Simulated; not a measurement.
# HgSe: stress in a strained cell, part 2 of 2

Aim: deform HgSe (zz strain of +1 %) and compute stress, forces and field gradients with LAPW, PAW and all-electron datasets made for the crystal.

DFT PBEsol; a database cell (COD). «Crystal datasets» are all-electron PAW datasets made for this crystal.

## (4) PAW with frozen cores

input.yaml

```yaml
crystal:
  lattice:
    - [0.0, 3.036, 3.06636]
    - [3.036, 0.0, 3.06636]
    - [3.036, 3.036, 0.0]
  atoms:
    - { symbol: Hg, position: [0.0, 0.0, 0.0] }
    - { symbol: Se, position: [0.75, 0.75, 0.75] }
kpoints:
  mp_grid: { grid: [8, 8, 8] }
scf:
  occupations: { method: fermi_dirac, width: 0.01 }
hamiltonian:
  xc: pbesol
  pseudopotentials: { kind: paw }
output:
  forces: true
  stress: true
  eigenvalues: true
  efg: { contact_densities: true }
```

Started as:

```
dft run input.yaml --threads 1 --pin off --max-ram 3072MiB --backend cpu --events-out ev --progress --plain --runs-dir out
```

Output:

```text
Hg: output.efg is read without spin–orbit coupling, which moves field gradients at and beside such atoms by some per cent and up to a factor of two; PAW files take it under magnetization.noncollinear and magnetization.spin_orbit
Engine: dft
Pseudopotentials: kind: paw
Pseudopotential: Hg, paw, valence charge 20, recommended cutoff 420 eV (normal)
Pseudopotential: Se, paw, valence charge 16, recommended cutoff 420 eV (normal)
Functional definition: PBEsol
  exchange = pbesol_x
  correlation = pbesol_c
Crystal: 2 atoms, lattice volume = 56.527 Å³
Basis set: ecut = 420 eV, 1091 PW (Γ), exchange–correlation on 60×60×60 points (8 copies of the dense FFT grid, shifted against one another)
Bands: 22, of which v1, the nominal top of the filled ones, is band 18 counted from 1 (17 counted from 0)
Symmetry: 8 space group operations
Space group: I-4m2 (ITA 119), of the structure as read, at distance tolerance 3.8e-5 Å
k-points: 59 of 512 (time reversal used)
Non-local potential: Hg, projectors of the file, l = 0: 3, l = 1: 2, l = 2: 2, l = 3: 1
Non-local potential: Se, projectors of the file, l = 0: 2, l = 1: 2, l = 2: 3, l = 3: 1
PAW form: soft (Blöchl's): semilocal exchange-correlation on the pseudo side does not see the compensation charge
PAW frozen core: Hg, regenerated for the run's functional, and the local potential with it (the file was generated under x = pbe(κ = 0.804, μ = 0.2195149727645171), c = pbe(β = 0.06672455060314922))
PAW frozen core: Se, regenerated for the run's functional, and the local potential with it (the file was generated under x = pbe(κ = 0.804, μ = 0.2195149727645171), c = pbe(β = 0.06672455060314922))
PAW one-centre angular grid: Hg, 590 points (default); XC on 64 Gauss nodes
PAW one-centre angular grid: Se, 590 points (default); XC on 64 Gauss nodes
Initial density: superposition of atomic densities (neutral atoms: chi_scale 0, normalization atom), corrected by the library's trained network
Initial wavefunctions: pseudopotential atomic-orbital guess
Functional: x = pbesol(κ = 0.804, μ = 0.12345679012345678), c = pbesol(β = 0.046)
SCF iter   1: F=—  HF=-19092.626707 eV  |F-HF|=—  |Δ(HF+E_count)|=         —  Δρ=3.38e-3  dr2=1.02e-2  ethr=1.77e-3  ⟨swp⟩=6.0  Hψ=5709  notcnv=0
preconditioner: auto → none  [insulator: Δε(μ)=0.539 eV  Ē_g=11.196 eV  σ=0.010 eV  W_gap=0.51  n_scr=14 (ndim 8)  ℏωp=21.0 eV  f_vac=0.196  D(μ)=0.21/eV (n_scr^D=0)  ε∞_Penn≈4.5]
SCF iter   2: F=—  HF=-19092.624599 eV  |F-HF|=—  |Δ(HF+E_count)|=   2.11e-3  Δρ=1.04e-3  dr2=3.83e-4  ethr=2.83e-5  ⟨swp⟩=2.2  Hψ=2550  notcnv=0
SCF iter   3: F=—  HF=-19092.624669 eV  |F-HF|=—  |Δ(HF+E_count)|=   6.99e-5  Δρ=5.13e-4  dr2=1.03e-4  ethr=1.06e-6  ⟨swp⟩=2.0  Hψ=2360  notcnv=0
SCF iter   4: F=—  HF=-19092.624727 eV  |F-HF|=—  |Δ(HF+E_count)|=   5.79e-5  Δρ=1.80e-4  dr2=1.82e-5  ethr=2.86e-7  ⟨swp⟩=2.0  Hψ=2039  notcnv=0
SCF iter   5: F=—  HF=-19092.624739 eV  |F-HF|=—  |Δ(HF+E_count)|=   1.18e-5  Δρ=2.94e-5  dr2=4.02e-7  ethr=5.05e-8  ⟨swp⟩=2.0  Hψ=1771  notcnv=0
SCF iter   6: F=-19092.624739 eV  HF=-19092.624739 eV  |F-HF|=4.80e-8  |Δ(HF+E_count)|=   4.56e-7  Δρ=8.95e-6  dr2=2.11e-8  ethr=2.78e-10  ⟨swp⟩=5.3  Hψ=5664  notcnv=0
SCF 1 converged in 6 iterations: F = -19092.624739 eV  dr2 = 2.11e-8
SCF converged after 6 iterations
Free energy (F): -19092.624739 eV
Harris-Foulkes:  -19092.624739 eV  (|F-HF|=4.80e-8)
Internal energy: -19092.624679 eV  (E = F + TS)
E sigma→0 (E₀):  -19092.624709 eV
Entropy (-TS):   -0.000060 eV (-0.030 meV/atom)
Fermi energy:    8.652285 eV
--- Per-component energies (eV) ---
  E_band       = -878.752766
  E_kinetic    = 721.707055
  E_local      = -5797.073198  (includes V_loc(G=0)·N_el)
  E_nonlocal   = -515.610984
  E_hartree    = 2648.269474
  E_xc         = -321.641096
  E_vxc        = -358.969217  (∫ρ·V_xc dr)
  E_paw        = -11668.488490  (= ΣΔE_a)
  E_vpaw       = -225.347670  (= ΣTr[D̂ρ^β])
  E_aug_tail   = 0.000308  (compensation charges beyond the density's cutoff)
  E_ewald      = -4161.124850
  E_core_change = 1.337102  (= ΣΔE_core)
  E_smearing   = -0.000060  (= −TS)
  E_closure    = -0.000000  (closes the sum)
  Σ components = -19092.624739   (vs F -19092.624739, Δ=0.00e0)
--- Forces (eV/Å), atoms counted from 1 ---
  atom   1  Hg     0.00000000    -0.00000000     0.00000000
  atom   2  Se    -0.00000000     0.00000000    -0.00000000
  max |Σ_I F_I| component: 3.47e-17 eV/Å
--- Stress (GPa, compression-positive) ---
        1.133667       0.000000      -0.000000
       -0.000000       1.133667      -0.000000
       -0.000000      -0.000000       1.008196
  P = ⅓ Tr σ = 1.0918 GPa (10.918 kbar)
--- PAW observables at the nuclei: V_zz in 10²¹ V/m², potentials from the cell's mean, atoms counted from 1 ---
  atom   1  Hg V_zz =    -0.585252   η = 0.0000   by run symmetry: allowed
            electrostatic potential = -16788.545956 V   contact ρ = 14111496.943048 e/Å³
  atom   2  Se V_zz =    +0.238628   η = 0.0000   by run symmetry: allowed
            electrostatic potential = -4710.922048 V   contact ρ = 262401.776986 e/Å³
--- Band table (eV; the first three rows and the last of 59) ---
  k-point 0: bands = ["-105.8649", "-54.2766", "-54.2766", "-54.2766", "-38.9105", "-38.9105", "-38.9094", "-38.9074", "-38.9060", "-4.8150", "1.4972", "1.5021", "1.5021", "2.2386", "2.2485", "7.6051", "8.6186", "8.6516", "8.6516", "14.0757", "14.0768", "14.0768"]
  k-point 1: bands = ["-105.8649", "-54.2767", "-54.2766", "-54.2766", "-38.9105", "-38.9105", "-38.9094", "-38.9074", "-38.9060", "-4.7482", "1.5250", "1.5312", "1.5327", "2.2367", "2.2454", "6.7424", "8.4693", "8.4938", "9.2097", "13.7075", "14.2900", "14.2972"]
  k-point 2: bands = ["-105.8649", "-54.2768", "-54.2766", "-54.2766", "-38.9106", "-38.9105", "-38.9094", "-38.9074", "-38.9060", "-4.5822", "1.5955", "1.6011", "1.6658", "2.2437", "2.2488", "5.3651", "8.1118", "8.1419", "9.6435", "13.8918", "14.6644", "14.6945"]
  k-point 58: bands = ["-105.8649", "-54.2770", "-54.2768", "-54.2768", "-38.9105", "-38.9105", "-38.9097", "-38.9074", "-38.9060", "-4.1764", "1.6499", "2.0067", "2.0067", "2.3567", "2.5915", "3.5121", "6.3624", "6.3624", "11.4200", "11.5534", "16.8791", "18.4002"]
```

Wall time 7.8 s (1 thread of Arm Neoverse V1, shared host); peak memory 0.43 GiB.

This run gives: pressure 1.09 GPa; no gap; Vzz Hg1 -0.59 (η = 0.00), Se2 0.24 (η = 0.00) (10²¹ V/m²).

## (5) Datasets made for this crystal

Changes to input.yaml since step 4:

```diff
@@ -14,3 +14,3 @@
   xc: pbesol
-  pseudopotentials: { kind: paw }
+  pseudopotentials: { kind: all_electron, datasets: crystal }
 output:
```

Started as:

```
dft run input.yaml --threads 1 --pin off --max-ram 3072MiB --backend cpu --events-out ev --progress --plain --runs-dir out
```

Output:

```text
hamiltonian.pseudopotentials.datasets: crystal makes datasets for this crystal and solves the spheres of its atoms anew in each pass: cutoff 240.0 eV, the density's 960.0 eV; for an error of 0.50 meV an atom under PBE, 1.0 meV for the cell; an energy difference from a run of another recipe may be off by several times the error for the cell, under r2SCAN by more, where some 0.1 meV an atom stays at smaller errors; Se in spheres of 1.259 Å, 6 of its electrons in bands, 10 on its site; Hg in spheres of 1.376 Å, 12 of its electrons in bands, 8 on its site; only band paths and densities of states list, in semicore columns, the levels of the semicore shells that are solved separately: 3d of Se, 5s of Hg, 5p of Hg
Hg: output.efg is read without spin–orbit coupling, which moves field gradients at and beside such atoms by some per cent and up to a factor of two; PAW files take it under magnetization.noncollinear and magnetization.spin_orbit
[... 2 set-up lines as earlier in the session ...]
Pseudopotential: Hg, paw, valence charge 20, recommended cutoff 240 eV (normal), Koelling and Harmon's equation, gaussian nucleus
Pseudopotential: Se, paw, valence charge 16, recommended cutoff 240 eV (normal), Koelling and Harmon's equation, gaussian nucleus
[... 3 set-up lines as earlier in the session ...]
Crystal: 2 atoms, lattice volume = 56.527 Å³
Basis set: ecut = 240 eV, 515 PW (Γ), exchange–correlation on 48×48×48 points (8 copies of the dense FFT grid, shifted against one another)
Bands: 13, of which v1, the nominal top of the filled ones, is band 9 counted from 1 (8 counted from 0)
[... 2 set-up lines as earlier in the session ...]
k-points: 59 of 512 (time reversal used)
Non-local potential: Hg, projectors of the file, l = 0: 1, l = 1: 1, l = 2: 2
Non-local potential: Se, projectors of the file, l = 0: 1, l = 1: 1
[... 1 set-up line as earlier in the session ...]
PAW one-centre angular grid: Hg, 590 points (default); XC on its mesh's 1813 points in the sphere
PAW one-centre angular grid: Se, 110 points (default); XC on its mesh's 1873 points in the sphere
Initial density: superposition of atomic densities (neutral atoms: chi_scale 0, normalization atom)
[... 2 set-up lines as earlier in the session ...]
iter 1 solved again at ethr=5.11e-3 eV; its pass at ethr=1.00e-1 eV (dr2=9.19e-1 eV) is discarded
SCF iter   1: F=—  HF=-599765.932014 eV  |F-HF|=—  |Δ(HF+E_count)|=         —  Δρ=2.86e-2  dr2=9.25e-1  ethr=5.11e-3  ⟨swp⟩=3.1  Hψ=4374  notcnv=0
preconditioner: auto → none  [insulator: Δε(μ)=0.615 eV  Ē_g=10.739 eV  σ=0.010 eV  W_gap=0.53  n_scr=14 (ndim 8)  ℏωp=21.0 eV  f_vac=0.018  D(μ)=0.22/eV (n_scr^D=0)  ε∞_Penn≈4.8]
iter 2 solved again at ethr=4.84e-4 eV; its pass at ethr=5.11e-3 eV (dr2=8.71e-2 eV) is discarded
SCF iter   2: F=—  HF=-599765.673822 eV  |F-HF|=—  |Δ(HF+E_count)|=   2.58e-1  Δρ=1.31e-2  dr2=8.88e-2  ethr=4.84e-4  ⟨swp⟩=2.1  Hψ=3690  notcnv=0  defer=3
SCF iter   3: F=—  HF=-599765.645917 eV  |F-HF|=—  |Δ(HF+E_count)|=   2.79e-2  Δρ=4.66e-3  dr2=1.06e-2  ethr=4.84e-4  ⟨swp⟩=3.1  Hψ=2154  notcnv=0  defer=3
SCF iter   4: F=—  HF=-599765.644298 eV  |F-HF|=—  |Δ(HF+E_count)|=   1.62e-3  Δρ=2.15e-3  dr2=2.14e-3  ethr=5.87e-5  ⟨swp⟩=2.1  Hψ=1955  notcnv=0  defer=4
SCF iter   5: F=—  HF=-599765.643904 eV  |F-HF|=—  |Δ(HF+E_count)|=   3.94e-4  Δρ=4.21e-4  dr2=7.28e-5  ethr=1.19e-5  ⟨swp⟩=2.8  Hψ=1599  notcnv=0  defer=8
SCF iter   6: F=—  HF=-599765.646010 eV  |F-HF|=—  |Δ(HF+E_count)|=   2.11e-3  Δρ=1.13e-4  dr2=3.55e-6  ethr=4.04e-7  ⟨swp⟩=3.1  Hψ=2032  notcnv=0  defer=6
SCF iter   7: F=—  HF=-599765.646011 eV  |F-HF|=—  |Δ(HF+E_count)|=   1.84e-7  Δρ=3.17e-5  dr2=2.69e-7  ethr=1.97e-8  ⟨swp⟩=3.1  Hψ=1465  notcnv=0  defer=3
SCF iter   8: F=-599765.646010 eV  HF=-599765.646010 eV  |F-HF|=1.28e-8  |Δ(HF+E_count)|=   8.66e-8  Δρ=6.05e-6  dr2=1.64e-8  ethr=1.49e-9  ⟨swp⟩=3.0  Hψ=1368  notcnv=0  defer=2
SCF 1 converged in 8 iterations: F = -599765.646008 eV  dr2 = 1.64e-8
  Residual-converged pass: ⟨swp⟩=3.2  Hψ=1833  notcnv=0  max |occ|·‖R‖ = 5.1e-6 eV (tolerance 5.3e-6 eV)  dr2=1.67e-8  dr2_onsite=1.02e-8  max |Δocc| = 2.2e-12
SCF converged after 8 iterations
Free energy (F): -599765.646008 eV
Harris-Foulkes:  -599765.646008 eV  (|F-HF|=1.28e-8)
Internal energy: -599765.645949 eV  (E = F + TS)
E sigma→0 (E₀):  -599765.645979 eV
Entropy (-TS):   -0.000060 eV (-0.030 meV/atom)
Past the cutoff: the bands carry plane waves up to 1.75 times it, of which those up to 1.5 times it add -0.000317 eV an atom, each by itself; the spheres take 0.000674 eV an atom off the energy for waves past 1.75 times it
By the cutoff:   a pressure is off by up to 0.009 GPa (1.2 times the spheres' own share and the shells' term, over an atom's volume, and 0.004 GPa: a bound that held against runs at twice the plane waves)
Past the cutoffs: a stress includes 0.0025 GPa for waves and charges beyond them, in addition to the slope of what the spheres take
In the spheres:  the bands' charges fall short by 3.3e-7 e at most (sound up to 1e-3), those of shells solved beside the bands by 1.3e-7 e (sound up to 5e-4)
Fermi energy:    10.215029 eV
--- Per-component energies (eV) ---
  The terms above E_closure are by the made datasets' own strengths, without shells solved beside the bands.
--- Forces (eV/Å), atoms counted from 1 ---
  atom   1  Hg    -0.00000000    -0.00000000     0.00000000
  atom   2  Se    -0.00000000     0.00000000    -0.00000000
  max |Σ_I F_I| component: 1.25e-16 eV/Å
--- Stress (GPa, compression-positive) ---
        1.145856      -0.000000      -0.000000
       -0.000000       1.145856      -0.000000
       -0.000000      -0.000000       1.020571
  P = ⅓ Tr σ = 1.1041 GPa (11.041 kbar)
  It holds what live shells' own plane waves past their cutoff add
--- PAW observables at the nuclei: V_zz in 10²¹ V/m², potentials from the cell's mean, atoms counted from 1 ---
  atom   1  Hg V_zz =    -0.586217   η = 0.0000   by run symmetry: allowed
            electrostatic potential = -16785.384915 V   contact ρ = 14102524.682853 e/Å³
  atom   2  Se V_zz =    +0.252414   η = 0.0000   by run symmetry: allowed
            electrostatic potential = -4709.277055 V   contact ρ = 262469.758705 e/Å³
--- Band table (eV; the first three rows and the last of 59) ---
  k-point 0: bands = ["-3.2521", "3.0596", "3.0645", "3.0645", "3.8007", "3.8106", "9.1686", "10.1814", "10.2144", "10.2144", "15.6387"]
  k-point 1: bands = ["-3.1854", "3.0875", "3.0936", "3.0951", "3.7989", "3.8076", "8.3054", "10.0321", "10.0566", "10.7729", "15.2703"]
  k-point 2: bands = ["-3.0194", "3.1579", "3.1634", "3.2283", "3.8059", "3.8109", "6.9280", "9.6746", "9.7048", "11.2067", "15.4547"]
  k-point 58: bands = ["-2.6138", "3.2127", "3.5688", "3.5688", "3.9190", "4.1535", "5.0748", "7.9255", "7.9255", "12.9828", "13.1161"]
```

It took 12 s on 1 thread of Arm Neoverse V1, shared host; peak memory 0.56 GiB.

Read from it: pressure 1.10 GPa; no gap; Vzz Hg1 -0.59 (η = 0.00), Se2 0.25 (η = 0.00) (10²¹ V/m²).

## (6) Stress and forces compared

Stress (GPa, compression positive):

```tsv
method	xx	yy	zz	yz	xz	xy
LAPW	1.15	1.15	1.02	0.00	0.00	0.00
PAW	1.13	1.13	1.01	0.00	0.00	0.00
crystal datasets	1.15	1.15	1.02	0.00	0.00	0.00
```

| method | pressure (GPa) | Vzz Hg1 (10²¹ V/m²) | Vzz Se2 (10²¹ V/m²) | SCF cycles, all passes |
| --- | --- | --- | --- | --- |
| LAPW | 1.10 | – | – | 7 |
| PAW | 1.09 | -0.59 | 0.24 | 6 |
| crystal datasets | 1.10 | -0.59 | 0.25 | 8 |

## (7) Results

What follows sums up all 2 parts.

| quantity | value |
| --- | --- |
| pressure | LAPW 1.10, PAW 1.09, crystal datasets 1.10 GPa |
| largest shear or deviatoric stress (LAPW) | 0.08 GPa |

**Reading.** The largest part of the stress beyond the pressure is 0.08 GPa in size, in the zz component; the atoms are carried along and not relaxed. No run of the undeformed cell stands beside it, so the pressure holds what the given cell had before the change. PAW: stress within 0.01 GPa of LAPW. Crystal datasets: stress within 0.01 GPa of LAPW. Spin-orbit coupling is left out, though the cell holds Hg; in elements this heavy it can shift bands and gaps by tenths of an eV.
